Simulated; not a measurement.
# SnH2+ (doublet): trial inputs and their diagnosis at angle H2–Sn1–H3 = 160.7°

3 inputs are run for SnH2+ (doublet) as typed; the log has to tell whether the result can be used and what must change.

The runs use an electronic-structure code, Gaussian basis; the settings change from run to run.

15 further runs of the same task are left out: 9 that didn't finish, 6 set aside as unsound or not needed.

### Step 1. The geometry

The geometry derives from a PBE0/def2-TZVP stationary point (not a proven minimum). One angle is set to the value named; bond lengths are kept. No spin-orbit coupling is included. Elements past krypton take def2 core potentials.

3 atoms, charge 1, spin multiplicity 2.

Atoms are counted from 1 here; the program's logs count them from 0.

Bond lengths: Sn1–H2 1.655 Å, Sn1–H3 1.655 Å. Angles: H2–Sn1–H3 160.7°.

### Step 2. Try 1

Contents of in.yaml:

```yaml
crystal:
  periodic: [false, false, false]
  atoms:
    - {symbol: Sn, position_ang: [-0.004634, 0.000000, 0.000000]}
    - {symbol: H, position_ang: [0.272860, 0.000000, -1.631976]}
    - {symbol: H, position_ang: [0.272860, 0.000000, 1.631976]}
basis:
  gaussian: {orbitals: def2-SVP}
total_charge: 1
magnetization: {spin_polarized: false, initial_magnetization: 1}
correlation: {active_space: {window: {electrons: 3, orbitals: 3}, states: [{multiplicity: 2, irrep: 12, weights: [1]}]}}
```

Run with:

```bash
dft run in.yaml --threads 1 --pin off --events-out ev --progress --plain --max-ram 2393MiB
```

The log of the run:

```text
Functional definition: HF
  name "HF"
  cite "Fock, Z. Phys. 61, 126 (1930) doi:10.1007/BF01340294"
  parent pbe
  exchange = exact_x
  correlation = 0
the irreps are read with x along [0.000, 1.000, 0.000], y along [0.000, 0.000, 1.000] and z along [1.000, 0.000, 0.000] of the geometry given
763 factors; integrals over basis functions are off by at most 1.9e-7 eV
mean field evaluation 1: about -5827.2755 eV, gradient 6.5e0 eV
mean field evaluation 2: about -5827.2805 eV, gradient 6.5e0 eV
mean field evaluation 4: about -5827.6473 eV, gradient 3.1e-1 eV
mean field evaluation 8: about -5827.6485 eV, gradient 7.8e-5 eV
mean field evaluation 16: about -5827.0625 eV, gradient 2.8e-1 eV
mean field evaluation 32: about -5827.3422 eV, gradient 2.6e0 eV
mean field -5827.64853217 eV, -214.1621334352 hartree, gradient 3.6e-7 eV, S^2 0.750000; 6 other end points of the search recorded, 0 dependent functions left out
reference -5827.64853217 eV, -214.1621334352 hartree; 12, 11 occupied and 24, 25 virtual orbitals, 763 factors
Error: the irrep 12 is not accepted for these orbitals, which take A1, B1, B2, A2, or 1 to 4
```

Wall time 1.1 s (1 thread of AMD EPYC, shared host).

**Diagnosis.** The run stopped with an error. The symmetry label isn't in the molecule's group. Fix: name an irrep that the log lists.

### Step 3. Try 2

Contents of in.yaml:

```yaml
crystal:
  periodic: [false, false, false]
  atoms:
    - {symbol: Sn, position_ang: [-0.004634, 0.000000, 0.000000]}
    - {symbol: H, position_ang: [0.272860, 0.000000, -1.631976]}
    - {symbol: H, position_ang: [0.272860, 0.000000, 1.631976]}
basis:
  gaussian: {orbitals: def2-SVP}
total_charge: 1
magnetization: {spin_polarized: false, initial_magnetization: 1}
hamiltonian: {xc: {name: r2SCAN}}
correlation: {method: fic_mrcisd_q, electrons: outside_noble_gas}
scf: {lower_state_search: full}
output: {forces: true}
```

The command is unchanged.

The log of the run:

```text
Error: this correlation method needs an active space: name one as the reference
```

Wall time 0.04 s (1 thread of AMD EPYC, shared host).

What is wrong: The run was refused. This method needs an active space and has none. To mend it, add an active_space block.

### Step 4. Try 3

Contents of in.yaml:

```yaml
crystal:
  periodic: [false, false, false]
  atoms:
    - {symbol: Sn, position_ang: [-0.004634, 0.000000, 0.000000]}
    - {symbol: H, position_ang: [0.272860, 0.000000, -1.631976]}
    - {symbol: H, position_ang: [0.272860, 0.000000, 1.631976]}
basis:
  gaussian: {orbitals: def2-SVP, fitting: {mean_field: def2-universal-jkfit}}
total_charge: 1
magnetization: {spin_polarized: false, initial_magnetization: 1}
correlation: {method: fic_mrcisd_q, electrons: valence, active_space: {window: {electrons: 3, orbitals: 3}, states: [{multiplicity: 2, weights: [1, 1, 1, 1, 1, 1, 1, 1, 1, 1, 1, 1, 1, 1, 1, 1, 1, 1, 1, 1, 1, 1, 1, 1, 1, 1, 1, 1, 1, 1]}]}}
```

The command is unchanged.

The log of the run:

```text
Functional definition: HF
  name "HF"
  cite "Fock, Z. Phys. 61, 126 (1930) doi:10.1007/BF01340294"
  parent pbe
  exchange = exact_x
  correlation = 0
254 factors; integrals over basis functions are off by at most 3.5e-1 eV
mean field evaluation 1: about -5827.2809 eV, gradient 6.5e0 eV
mean field evaluation 2: about -5827.6080 eV, gradient 1.8e0 eV
mean field evaluation 4: about -5827.6472 eV, gradient 7.3e-2 eV
mean field evaluation 8: about -5827.0609 eV, gradient 2.9e-1 eV
mean field evaluation 16: about -5827.3360 eV, gradient 2.7e0 eV
mean field -5827.64724855 eV, -214.1620862631 hartree, gradient 1.2e-6 eV, S^2 0.750000; 6 other end points of the search recorded, 0 dependent functions left out
reference -5827.64724855 eV, -214.1620862631 hartree; 12, 11 occupied and 24, 25 virtual orbitals, 254 factors
Error: 30 states are sought, and the space of determinants holds 8 states of this symmetry and spin
```

It took 0.7 s on 1 thread of AMD EPYC, shared host.

**Diagnosis.** The run stopped with an error. The list of states asked for (weights, spin or count) can't be met. Cure: mend what the message names.

### Step 5. How the runs ended

| try | level | ended | cause | time |
| --- | --- | --- | --- | --- |
| 1 | CASSCF(3,3)/def2-SVP | stopped by an error | the symmetry label isn't in the molecule's group | 1.1 s |
| 2 | 'fic_mrcisd_q'/def2-SVP | refused | this method needs an active space and has none | 0.04 s |
| 3 | MRCISD+Q(3,3)/def2-SVP | stopped by an error | the list of states asked for (weights, spin or count) can't be met | 0.7 s |

2 stopped by an error, 1 refused.
